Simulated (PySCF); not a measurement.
# Solver options tried on C³⁺, part 2 of 2

PySCF 2.14.0; each run moves one setting of the base script, with the edits that it forces.

### 5 Cycle limit 5

Run 3 changes cycle limit: 50 → 5.

input.py

```python
from pyscf import gto, dft, tdscf

mol = gto.M(
    atom='C 0 0 0',
    basis='6-311++g**',
    charge=3,
    spin=1,
    verbose=4,
)
mf = dft.UKS(mol, xc='pbesol')
mf = mf.density_fit(auxbasis='def2-universal-jkfit')
mf.max_cycle = 5
mf.kernel()
td = tdscf.TDA(mf)
td.nstates = 8
td.kernel()
td.analyze()
mf.dip_moment()
print('orbital energies (hartree):', [e[max(0, n-3):n+3].round(4) for e, n in zip(mf.mo_energy, mol.nelec)])
```

Run with:

```
OMP_NUM_THREADS=1 python input.py
```

Standard output:

```text
PySCF version 2.14.0

[INPUT] verbose = 4
[INPUT] num. atoms = 1
[INPUT] num. electrons = 3
[INPUT] charge = 3
[INPUT] spin (= nelec alpha-beta = 2S) = 1
[INPUT] symmetry False subgroup None
[INPUT] Mole.unit = angstrom
[INPUT] Symbol           X                Y                Z      unit          X                Y                Z       unit  Magmom
[INPUT]  1 C      0.000000000000   0.000000000000   0.000000000000 AA    0.000000000000   0.000000000000   0.000000000000 Bohr   0.0

nuclear repulsion = 0
number of shells = 10
number of NR pGTOs = 35
number of NR cGTOs = 22
basis = 6-311++g**
ecp = {}

******** <class 'pyscf.df.df_jk.DFUKS'> ********
method = DFUKS
initial guess = minao
damping factor = 0
level_shift factor = 0
DIIS = <class 'pyscf.scf.diis.CDIIS'>
diis_start_cycle = 1
diis_space = 8
diis_damp = 0
SCF conv_tol = 1e-09
SCF conv_tol_grad = None
SCF max_cycles = 5
direct_scf = False
number electrons alpha = 2  beta = 1
XC library pyscf.dft.libxc version 7.0.0
    S. Lehtola, C. Steigemann, M. J.T. Oliveira, and M. A.L. Marques.,  SoftwareX 7, 1–5 (2018)
XC functionals = pbesol
    J. P. Perdew, A. Ruzsinszky, G. I. Csonka, O. A. Vydrov, G. E. Scuseria, L. A. Constantin, X. Zhou, and K. Burke.,  Phys. Rev. Lett. 100, 136406 (2008)
    J. P. Perdew, A. Ruzsinszky, G. I. Csonka, O. A. Vydrov, G. E. Scuseria, L. A. Constantin, X. Zhou, and K. Burke.,  Phys. Rev. Lett. 100, 136406 (2008)
radial grids:
    Treutler-Ahlrichs [JCP 102, 346 (1995); DOI:10.1063/1.469408] (M4) radial grids

becke partition: Becke, JCP 88, 2547 (1988); DOI:10.1063/1.454033
pruning grids: <function nwchem_prune>
grids dens level: 3
symmetrized grids: False
atomic radii adjust function: <function treutler_atomic_radii_adjust>
small_rho_cutoff = 0
Set gradient conv threshold to 3.16228e-05
tot grids = 14120
init E= -37.5552057056824
[... the frontier-level lines of each cycle are left out ...]

cycle= 1 E= -34.4635573924479  delta_E= 3.09  |g|= 0.403  |ddm|= 0.821
cycle= 2 E= -34.5717661719684  delta_E= -0.108  |g|= 0.0462  |ddm|= 0.814
cycle= 3 E= -34.5718587133011  delta_E= -9.25e-05  |g|= 0.00184  |ddm|= 0.00771
cycle= 4 E= -34.5718588318613  delta_E= -1.19e-07  |g|= 3.49e-05  |ddm|= 0.000546
cycle= 5 E= -34.5718588319108  delta_E= -4.96e-11  |g|= 8.93e-07  |ddm|= 9.69e-06
Extra cycle  E= -34.5718588319108  delta_E=    0  |g|= 3.79e-08  |ddm|= 1.03e-07
converged SCF energy = -34.5718588319108  <S^2> = 0.7500005  2S+1 = 2.0000005

******** <class 'pyscf.tdscf.uks.TDA'> for <class 'pyscf.df.df_jk.DFUKS'> ********
nstates = 8
deg_eia_thresh = 1.000e-03
wfnsym = None
conv_tol = 1e-05
eigh lindep = 1e-12
eigh level_shift = 0
eigh max_cycle = 100

Excitation energies (eV)
[ 8.5649375   8.5649375   8.5649375  36.95703429 38.55558192 38.55558192
 38.55558192 48.12490375]

** Excitation energies and oscillator strengths **
Excited State   1:      8.56494 eV    144.76 nm  f=0.1025
       2a ->    3a      0.99994
Excited State   2:      8.56494 eV    144.76 nm  f=0.1025
       2a ->    4a      0.57526
       2a ->    5a      0.81789
Excited State   3:      8.56494 eV    144.76 nm  f=0.1025
       2a ->    4a     -0.81789
       2a ->    5a      0.57527
Excited State   4:     36.95703 eV     33.55 nm  f=0.0000
       2a ->    6a     -0.99998
Excited State   5:     38.55558 eV     32.16 nm  f=0.0625
       2a ->    8a      0.98602
       2a ->    9a      0.15037
Excited State   6:     38.55558 eV     32.16 nm  f=0.0625
       2a ->    7a      0.98937
       2a ->    9a     -0.11555
Excited State   7:     38.55558 eV     32.16 nm  f=0.0625
       2a ->    7a     -0.12649
       2a ->    8a      0.14129
       2a ->    9a     -0.98140
Excited State   8:     48.12490 eV     25.76 nm  f=0.0000
       2a ->   10a     -0.99998

** Transition electric dipole moments (AU) **
state          X           Y           Z        Dip. S.      Osc.
  1        -0.0689     -0.4095      0.5620      0.4882      0.1025
  2         0.4084      0.4332      0.3657      0.4882      0.1025
  3        -0.5628      0.3645      0.1966      0.4882      0.1025
  4         0.0000      0.0000      0.0000      0.0000      0.0000
  5         0.2325     -0.1054     -0.0314      0.0661      0.0625
  6         0.0688      0.1966     -0.1509      0.0661      0.0625
  7        -0.0858     -0.1280     -0.2059      0.0661      0.0625
  8        -0.0000     -0.0000     -0.0000      0.0000      0.0000

** Transition velocity dipole moments (imaginary part, AU) **
state          X           Y           Z        Dip. S.      Osc.
  1        -0.0177     -0.1052      0.1444      0.0322      0.0683
  2         0.1049      0.1113      0.0940      0.0322      0.0683
  3        -0.1446      0.0937      0.0505      0.0322      0.0683
  4         0.0000      0.0000      0.0000      0.0000      0.0000
  5         0.3488     -0.1581     -0.0471      0.1489      0.0701
  6         0.1032      0.2949     -0.2264      0.1489      0.0701
  7        -0.1288     -0.1921     -0.3089      0.1489      0.0701
  8        -0.0000     -0.0000     -0.0000      0.0000      0.0000

** Transition magnetic dipole moments (imaginary part, AU) **
state          X           Y           Z
  1         0.0000      0.0000      0.0000
  2        -0.0000      0.0000     -0.0000
  3        -0.0000     -0.0000      0.0000
  4         0.0000     -0.0000     -0.0000
  5        -0.0000     -0.0000     -0.0000
  6         0.0000     -0.0000     -0.0000
  7        -0.0000     -0.0000      0.0000
  8        -0.0000      0.0000      0.0000

WARN: System has nonzero charge 3; the dipole moment is origin-dependent.
Location of origin: [0. 0. 0.]

Dipole moment(X, Y, Z, Debye): -0.00000,  0.00000,  0.00000
orbital energies (hartree): [array([-12.153 ,  -2.1107,  -1.8116,  -1.8116,  -1.8116]), array([-12.1169,  -1.8667,  -1.6034,  -1.6034])]
```

Wall time 1.3 s (1 thread of Arm Neoverse V2, shared host).

This run: E(SCF) = -34.571859 Eh (no change), 5 cycles, ⟨S²⟩ = 0.750, excitations 8.56, 8.56, 8.56, 36.96, 38.56 eV.

Spectrum from the printed roots.

excitation energy (eV) (relative intensity): 8.56 (100), 38.56 (61)

### 6 Smearing width 0.2 hartree

Run 4 changes smearing width: none → 0.2 hartree; step after the SCF: tda → none.

input.py

```python
from pyscf import gto, dft, scf

mol = gto.M(
    atom='C 0 0 0',
    basis='6-311++g**',
    charge=3,
    spin=1,
    verbose=4,
)
mf = dft.UKS(mol, xc='pbesol')
mf = mf.density_fit(auxbasis='def2-universal-jkfit')
mf = scf.addons.smearing_(mf, sigma=0.2, method='fermi')
mf.kernel()
mf.dip_moment()
print('orbital energies (hartree):', [e[max(0, n-3):n+3].round(4) for e, n in zip(mf.mo_energy, mol.nelec)])
```

Run with:

```
OMP_NUM_THREADS=1 python input.py
```

Standard output:

```text
PySCF version 2.14.0

[INPUT] verbose = 4
[INPUT] num. atoms = 1
[INPUT] num. electrons = 3
[INPUT] charge = 3
[INPUT] spin (= nelec alpha-beta = 2S) = 1
[INPUT] symmetry False subgroup None
[INPUT] Mole.unit = angstrom
[INPUT] Symbol           X                Y                Z      unit          X                Y                Z       unit  Magmom
[INPUT]  1 C      0.000000000000   0.000000000000   0.000000000000 AA    0.000000000000   0.000000000000   0.000000000000 Bohr   0.0

nuclear repulsion = 0
number of shells = 10
number of NR pGTOs = 35
number of NR cGTOs = 22
basis = 6-311++g**
ecp = {}

******** <class 'pyscf.scf.smearing.SmearingDFUKS'> ********
method = SmearingDFUKS
initial guess = minao
damping factor = 0
level_shift factor = 0
DIIS = <class 'pyscf.scf.diis.CDIIS'>
diis_start_cycle = 1
diis_space = 8
diis_damp = 0
SCF conv_tol = 1e-09
SCF conv_tol_grad = None
SCF max_cycles = 50
direct_scf = False
number electrons alpha = 2  beta = 1
XC library pyscf.dft.libxc version 7.0.0
    S. Lehtola, C. Steigemann, M. J.T. Oliveira, and M. A.L. Marques.,  SoftwareX 7, 1–5 (2018)
XC functionals = pbesol
    J. P. Perdew, A. Ruzsinszky, G. I. Csonka, O. A. Vydrov, G. E. Scuseria, L. A. Constantin, X. Zhou, and K. Burke.,  Phys. Rev. Lett. 100, 136406 (2008)
    J. P. Perdew, A. Ruzsinszky, G. I. Csonka, O. A. Vydrov, G. E. Scuseria, L. A. Constantin, X. Zhou, and K. Burke.,  Phys. Rev. Lett. 100, 136406 (2008)
radial grids:
    Treutler-Ahlrichs [JCP 102, 346 (1995); DOI:10.1063/1.469408] (M4) radial grids

becke partition: Becke, JCP 88, 2547 (1988); DOI:10.1063/1.454033
pruning grids: <function nwchem_prune>
grids dens level: 3
symmetrized grids: False
atomic radii adjust function: <function treutler_atomic_radii_adjust>
small_rho_cutoff = 0
Set gradient conv threshold to 3.16228e-05
tot grids = 14120
init E= -37.5552057056824
    sigma = 0.2  Optimized mu = -0.690791982586  entropy = 3.37691694577
    Total E(T) = -34.0160538738976  Free energy = -34.6914372630523  E0 = -34.3537455684749
cycle= 1 E= -34.0160538738976  delta_E= 3.54  |g|= 1.78  |ddm|= 0.853
    sigma = 0.2  Optimized mu = -2.38088196855  entropy = 2.84362276495
    Total E(T) = -34.3846511107134  Free energy = -34.953375663704  E0 = -34.6690133872087
cycle= 2 E= -34.3846511107134  delta_E= -0.369  |g|= 0.217  |ddm|= 0.354
    sigma = 0.2  Optimized mu = -2.26266988232  entropy = 2.83123701572
    Total E(T) = -34.3884219909389  Free energy = -34.9546693940832  E0 = -34.671545692511
cycle= 3 E= -34.3884219909389  delta_E= -0.00377  |g|= 0.0341  |ddm|= 0.0205
    sigma = 0.2  Optimized mu = -2.24009328828  entropy = 2.82889370394
    Total E(T) = -34.3889227360633  Free energy = -34.9547014768523  E0 = -34.6718121064578
cycle= 4 E= -34.3889227360633  delta_E= -0.000501  |g|= 0.000839  |ddm|= 0.00365
    sigma = 0.2  Optimized mu = -2.23957917073  entropy = 2.82882212478
    Total E(T) = -34.3889370693308  Free energy = -34.954701494287  E0 = -34.6718192818089
cycle= 5 E= -34.3889370693308  delta_E= -1.43e-05  |g|= 1.54e-05  |ddm|= 7.65e-05
    sigma = 0.2  Optimized mu = -2.23959087843  entropy = 2.82882261058
    Total E(T) = -34.3889369721782  Free energy = -34.9547014942948  E0 = -34.6718192332365
cycle= 6 E= -34.3889369721782  delta_E= 9.72e-08  |g|= 1.45e-07  |ddm|= 2.27e-06
    sigma = 0.2  Optimized mu = -2.23959092105  entropy = 2.82882261342
    Total E(T) = -34.3889369716099  Free energy = -34.9547014942947  E0 = -34.6718192329523
cycle= 7 E= -34.3889369716099  delta_E= 5.68e-10  |g|= 7.21e-08  |ddm|= 7.96e-09
    sigma = 0.2  Optimized mu = -2.23959096533  entropy = 2.82882261636
    Total E(T) = -34.388936971022  Free energy = -34.9547014942947  E0 = -34.6718192326584
Extra cycle  E= -34.388936971022  delta_E= 5.88e-10  |g|= 3.93e-09  |ddm|= 8.32e-09
converged SCF energy = -34.388936971022  <S^2> = 0  2S+1 = 1

WARN: System has nonzero charge 3; the dipole moment is origin-dependent.
Location of origin: [0. 0. 0.]

Dipole moment(X, Y, Z, Debye):  0.00000, -0.00000,  0.00000
orbital energies (hartree): [array([-12.1153,  -2.0371,  -1.7431,  -1.7431,  -1.7431]), array([-12.1153,  -2.0371,  -1.7431,  -1.7431])]
```

It took 0.86 s on 1 thread of Arm Neoverse V2, shared host.

The smearing width (0.2 hartree) was meant as a poor choice, so the numbers below may not describe C³⁺ as the base run means it. Outcome: E(SCF) = -34.388937 Eh, 7 cycles.

Smearing with one chemical potential does not keep the typed spin. The energy is that at the smeared occupations, without the entropy term. Smearing with one chemical potential need not keep the typed spin, and ⟨S²⟩ has no meaning at fractional occupations.

### 7 Comparison

This closing draws on all 2 parts.

```csv
run,E(SCF) (hartree),from base (eV),cycles,"gap, α spin (eV)",after the SCF
base,-34.571859,0,5,8.14,lowest root found 8.56 eV
DIIS space 2,-34.571859,0.0000,5,8.14,lowest root found 8.56 eV
DIIS space off,-34.571859,0.0000,6,8.14,lowest root found 8.56 eV
cycle limit 5,-34.571859,0.0000,5,8.14,lowest root found 8.56 eV
smearing width 0.2 hartree (poor choice),-34.388937,not comparable,7,n/a,n/a
```

Wall time on 1 thread of Arm Neoverse V2, shared host, start-up included: base 1.3 s; DIIS space 2 1.3 s; DIIS space off 1.3 s; cycle limit 5 1.3 s; smearing width 0.2 hartree (poor choice) 0.86 s.

Distance from each run's final energy (log10 hartree) by cycle:

```
                                     run  cycle 1  cycle 2  cycle 3  cycle 5  cycle 8  cycle 12
                                    base     -1.0     -4.0     -6.9    < -11     done      done
                            DIIS space 2     -1.0     -4.0     -6.9    < -11     done      done
                          DIIS space off     -1.0     -4.0     -6.3    -10.6     done      done
                           cycle limit 5     -1.0     -4.0     -6.9    < -11     done      done
smearing width 0.2 hartree (poor choice)     -0.4     -2.4     -3.3     -7.0     done      done
```

No change of the SCF energy comes from DIIS space 2 or DIIS space off or cycle limit 5. With DIIS space 2, DIIS space off, cycle limit 5 the path hardly changes: 5 to 6 cycles against 5. Rows marked «poor choice» come from settings spoiled on purpose.
